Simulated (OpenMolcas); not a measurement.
# Au⁶⁺ among point charges: CASSCF and CASPT2 levels and susceptibility, part 2 of 2

Aim: the splitting of the states of Au⁶⁺ in the field of 6 point charges, its lowest levels with spin-orbit coupling and its magnetic susceptibility.

OpenMolcas 26.06; ANO-RCC-VDZP, DKH2, active space 5 electrons in 5 orbitals (5d), orbitals: per spin and parity. Surroundings: 6 point charges of -1 e arranged as a trigonal prism (D3h), 2.09 Å from the ion.

### 7 CASPT2: IPEA 0.25, imaginary shift 0.1 (closed shells correlated: 4f 5s 5p)

The input, a.inp:

```
>>> COPY JOB001 $Project.JobIph
&CASPT2
Multistate=1 1
Frozen=23
IPEA=0.25
Imaginary=0.1
MaxIter=60
WThr=0.0 0.3 0.05
PrWF=0.5
NoMix
>>> COPY JOB002 $Project.JobIph
&CASPT2
Multistate=24 1 2 3 4 5 6 7 8 9 10 11 12 13 14 15 16 17 18 19 20 21 22
23 24
NoMult
Frozen=23
IPEA=0.25
Imaginary=0.1
MaxIter=60
WThr=0.0 0.3 0.05
PrWF=0.5
NoMix
>>> COPY JOB003 $Project.JobIph
&CASPT2
Multistate=75 1 2 3 4 5 6 7 8 9 10 11 12 13 14 15 16 17 18 19 20 21 22
23 24 25 26 27 28 29 30 31 32 33 34 35 36 37 38 39 40 41 42 43 44 45 46
47 48 49 50 51 52 53 54 55 56 57 58 59 60 61 62 63 64 65 66 67 68 69 70
71 72 73 74 75
NoMult
Frozen=23
IPEA=0.25
Imaginary=0.1
MaxIter=60
WThr=0.0 0.3 0.05
PrWF=0.5
NoMix
```

Log:

```text
Orbital specifications:
      -----------------------

      Symmetry species                           1
                                                 a
      Frozen orbitals                           23
      Inactive orbitals                         11
      Active orbitals                            5
      Secondary orbitals                        20
      Deleted orbitals                           0
      Number of basis functions                 59
Type of calculation                        SS-CASPT2
      Fock operator                              state-specific
      IPEA shift                                 0.25
      Real shift                                 0.00
      Imaginary shift                            0.10
      The input orbitals will be transformed to quasi-canonical
Reference energy:      -18994.0587418716
      E2 (Non-variational):      -0.1813601762
      Shift correction:          -0.0000548324
      E2 (Variational):          -0.1814150086
      Total energy:          -18994.2401568802
      Residual norm:              0.0000005800
      Reference weight:           0.97062
      Contributions to the CASPT2 correlation energy
      Active & Virtual Only:         -0.0314186720
      One Inactive Excited:          -0.0877328801
      Two Inactive Excited:          -0.0622086241
::    CASPT2 Root  1     Total energy: -18994.24015688
Orbital specifications:
      -----------------------

      Symmetry species                           1
                                                 a
      Frozen orbitals                           23
      Inactive orbitals                         11
      Active orbitals                            5
      Secondary orbitals                        20
      Deleted orbitals                           0
      Number of basis functions                 59
Type of calculation                        SS-CASPT2
      Fock operator                              state-specific
      IPEA shift                                 0.25
      Real shift                                 0.00
      Imaginary shift                            0.10
      The input orbitals will be transformed to quasi-canonical
Reference energy:      -18993.9146531871
      E2 (Non-variational):      -0.1885526404
      Shift correction:          -0.0000617560
      E2 (Variational):          -0.1886143965
      Total energy:          -18994.1032675836
      Residual norm:              0.0000002589
      Reference weight:           0.96886
      Contributions to the CASPT2 correlation energy
      Active & Virtual Only:         -0.0334452238
      One Inactive Excited:          -0.0922965041
      Two Inactive Excited:          -0.0628109126
Reference energy:      -18993.9146391077
      E2 (Non-variational):      -0.1885552122
      Shift correction:          -0.0000617611
      E2 (Variational):          -0.1886169733
      Total energy:          -18994.1032560810
      Residual norm:              0.0000002590
      Reference weight:           0.96886
      Contributions to the CASPT2 correlation energy
      Active & Virtual Only:         -0.0334484067
      One Inactive Excited:          -0.0922958304
      Two Inactive Excited:          -0.0628109751
::    CASPT2 Root  1     Total energy: -18994.10326758
::    CASPT2 Root  2     Total energy: -18994.10325608
::    CASPT2 Root  3     Total energy: -18994.10281499
::    CASPT2 Root  4     Total energy: -18994.10281503
::    CASPT2 Root  5     Total energy: -18994.10155368
::    CASPT2 Root  6     Total energy: -18994.10152536
::    CASPT2 Root  7     Total energy: -18994.10078844
::    CASPT2 Root  8     Total energy: -18994.10137666
::    CASPT2 Root  9     Total energy: -18994.10140612
::    CASPT2 Root 10     Total energy: -18994.08488695
::    CASPT2 Root 11     Total energy: -18994.08488695
::    CASPT2 Root 12     Total energy: -18994.08311396
::    CASPT2 Root 13     Total energy: -18994.07554397
::    CASPT2 Root 14     Total energy: -18994.07549345
::    CASPT2 Root 15     Total energy: -18994.07306501
::    CASPT2 Root 16     Total energy: -18994.07048529
::    CASPT2 Root 17     Total energy: -18994.07048531
::    CASPT2 Root 18     Total energy: -18994.01282810
::    CASPT2 Root 19     Total energy: -18994.01212746
::    CASPT2 Root 20     Total energy: -18994.01220675
::    CASPT2 Root 21     Total energy: -18994.01048101
::    CASPT2 Root 22     Total energy: -18994.01048096
::    CASPT2 Root 23     Total energy: -18994.01039279
::    CASPT2 Root 24     Total energy: -18994.01042025
Orbital specifications:
      -----------------------

      Symmetry species                           1
                                                 a
      Frozen orbitals                           23
      Inactive orbitals                         11
      Active orbitals                            5
      Secondary orbitals                        20
      Deleted orbitals                           0
      Number of basis functions                 59
Type of calculation                        SS-CASPT2
      Fock operator                              state-specific
      IPEA shift                                 0.25
      Real shift                                 0.00
      Imaginary shift                            0.10
      The input orbitals will be transformed to quasi-canonical
Reference energy:      -18993.8512159996
      E2 (Non-variational):      -0.1877326227
      Shift correction:          -0.0000585594
      E2 (Variational):          -0.1877911821
      Total energy:          -18994.0390071817
      Residual norm:              0.0000001420
      Reference weight:           0.96930
      Contributions to the CASPT2 correlation energy
      Active & Virtual Only:         -0.0311241432
      One Inactive Excited:          -0.0970055693
      Two Inactive Excited:          -0.0596029102
Reference energy:      -18993.8512159994
      E2 (Non-variational):      -0.1877674542
      Shift correction:          -0.0000585933
      E2 (Variational):          -0.1878260475
      Total energy:          -18994.0390420469
      Residual norm:              0.0000001420
      Reference weight:           0.96929
      Contributions to the CASPT2 correlation energy
      Active & Virtual Only:         -0.0311305541
      One Inactive Excited:          -0.0970321237
      Two Inactive Excited:          -0.0596047765
::    CASPT2 Root  1     Total energy: -18994.03900718
::    CASPT2 Root  2     Total energy: -18994.03904205
::    CASPT2 Root  3     Total energy: -18994.03834584
::    CASPT2 Root  4     Total energy: -18994.03834210
::    CASPT2 Root  5     Total energy: -18994.03826050
::    CASPT2 Root  6     Total energy: -18994.03825704
::    CASPT2 Root  7     Total energy: -18994.03707027
::    CASPT2 Root  8     Total energy: -18994.03722836
::    CASPT2 Root  9     Total energy: -18994.03722836
::    CASPT2 Root 10     Total energy: -18994.03675778
::    CASPT2 Root 11     Total energy: -18994.03682689
::    CASPT2 Root 12     Total energy: -18994.03761223
::    CASPT2 Root 13     Total energy: -18994.03761157
::    CASPT2 Root 14     Total energy: -18994.02315125
::    CASPT2 Root 15     Total energy: -18994.02315172
::    CASPT2 Root 16     Total energy: -18994.02087824
::    CASPT2 Root 17     Total energy: -18994.02087825
::    CASPT2 Root 18     Total energy: -18994.01974162
::    CASPT2 Root 19     Total energy: -18994.01454439
::    CASPT2 Root 20     Total energy: -18994.01453057
::    CASPT2 Root 21     Total energy: -18994.01383406
::    CASPT2 Root 22     Total energy: -18994.01283522
::    CASPT2 Root 23     Total energy: -18994.01283522
::    CASPT2 Root 24     Total energy: -18994.00876886
::    CASPT2 Root 25     Total energy: -18994.00864817
::    CASPT2 Root 26     Total energy: -18994.00059686
::    CASPT2 Root 27     Total energy: -18994.00058646
::    CASPT2 Root 28     Total energy: -18994.00011590
::    CASPT2 Root 29     Total energy: -18994.00011178
::    CASPT2 Root 30     Total energy: -18993.99923697
```

Time for this run: 24 s (1 thread of Arm Neoverse V1, shared host).

SS-CASPT2: lowest energy less the reference's lowest, -0.1814 hartree; reference weights 0.963 to 0.971.

States without spin-orbit coupling:

```
  state  degeneracy  E (cm-1)  free-ion L (%)
    6A1           1         0         S (100)
    4A2           1     30044          G (98)
    4A1           1     30046          G (98)
     4E           2     30143          G (93)
     4E           2     30423          G (99)
     4E           2     30456         G (100)
    4A1           1     30588         G (100)
     4E           2     34078          P (60)
    4A2           1     34467         P (100)
     4E           2     36134          D (98)
    4A1           1     36672         D (100)
     4E           2     37239          D (63)
     2E           2     44143          I (94)
    2A1           1     44292          I (96)
    2A2           1     44293          I (96)
     2E           2     44312          I (98)
doublet           2     44453         I (100)
     2E           2     44538          I (99)
    2A1           1     44572          I (99)
     2E           2     44633         I (100)
     2E           2     47627          D (69)
     2E           2     48126          D (82)
    2A1           1     48376         D (100)
    2A1           1     49516          F (84)
```

With spin-orbit coupling:

```
E (cm-1)  Degeneracy  Label  2S+1                g
       0           2   E1/2     6   0.00 0.00 9.37
     260           2   E3/2     6   0.00 0.00 5.66
     290           2   E1/2     6   1.88 5.66 5.66
   19110           2   E1/2     4   0.00 0.00 5.64
   20890           2   E1/2     4   1.01 3.12 3.12
   21210           2   E3/2     4   0.00 0.00 3.32
   28350           2   E1/2     4   0.00 0.00 8.05
   28840           2   E3/2     4   0.00 0.00 3.53
   29260           2   E1/2     4   0.00 0.00 5.54
   29840           2   E1/2     4   1.42 3.97 3.97
   30190           2   E3/2     4   0.00 0.00 3.68
   30990           2   E3/2     4  0.00 0.00 11.36
   31160           2   E1/2     4   1.01 3.54 3.54
   31180           2   E1/2     4   0.01 0.01 8.94
   31370           2   E1/2     4   0.01 0.01 6.45
   31680           2   E3/2     4   0.00 0.00 3.94
   31710           2   E1/2     4  0.00 0.00 13.24
   32020           2   E1/2     4   1.23 5.84 5.84
   32510           2   E3/2     4   0.00 0.00 3.57
   32740           2   E1/2     4   0.00 0.00 5.81
   32930           2   E1/2     4   0.95 3.50 3.50
   33000           2   E3/2     4   0.00 0.00 9.96
   33680           2   E1/2     4   0.02 0.02 7.33
   33860           2   E1/2     4   0.02 0.02 4.76
```

Powder χT (cm³ K/mol): 2.76 at 2 K, 2.77 at 5 K, 2.80 at 10 K, 2.86 at 20 K, 3.04 at 50 K, 3.32 at 100 K, 3.52 at 150 K, 3.64 at 200 K, 3.72 at 250 K, 3.76 at 300 K.

### 8 The methods side by side

A. CASSCF
B. SS-CASPT2, IPEA 0.25, imaginary shift 0.1 (closed shells correlated: 4f 5s 5p)

```
method  ground state  first gap with spin-orbit (cm-1)  χT at 300 K
     A           6A1                             244.1         3.85
     B           6A1                             258.6         3.76
```

### 9 What came out

This closing draws on all 2 parts.

| quantity | value |
| --- | --- |
| method | SS-CASPT2, IPEA 0.25, imaginary shift 0.1 (closed shells correlated: 4f 5s 5p) |
| spin-free ground state | 6A1, 1-fold in its orbital part |
| lowest level | 2-fold E1/2, g = 0.00, 0.00, 9.37 |
| next level | 258.6 cm⁻¹ |
| χT at 300 K | 3.76 cm³ K/mol |
| effective moment at 300 K | 5.48 μB |

Cost by method:

```
                                                 method  time of its own steps  time with the reference
                                              A. CASSCF                   30 s                     30 s
B. SS-CASPT2, IPEA 0.25, imaginary shift 0.1, +4f 5s 5p                   24 s                     54 s
```

Times are of one thread on a shared host.

The spin-free ground state (6A1) comes to 100 % from free-ion S terms and keeps the highest spin of the shell. χT at 300 K is 3.76, against 4.39 cm³ K/mol for the spin alone, so spin-orbit coupling lowers it. An active space of the d shell alone favours high spin; real ions in strong fields can be low spin. CASPT2 does not keep the components of a term degenerate, and the means are used. The field of point charges can differ much from that of real complexes. With metal d orbitals alone active, the gaps between spin states are rough; where two lie within a few thousand cm-1, their order is open. This is an electrostatic model: the charges have no orbitals.
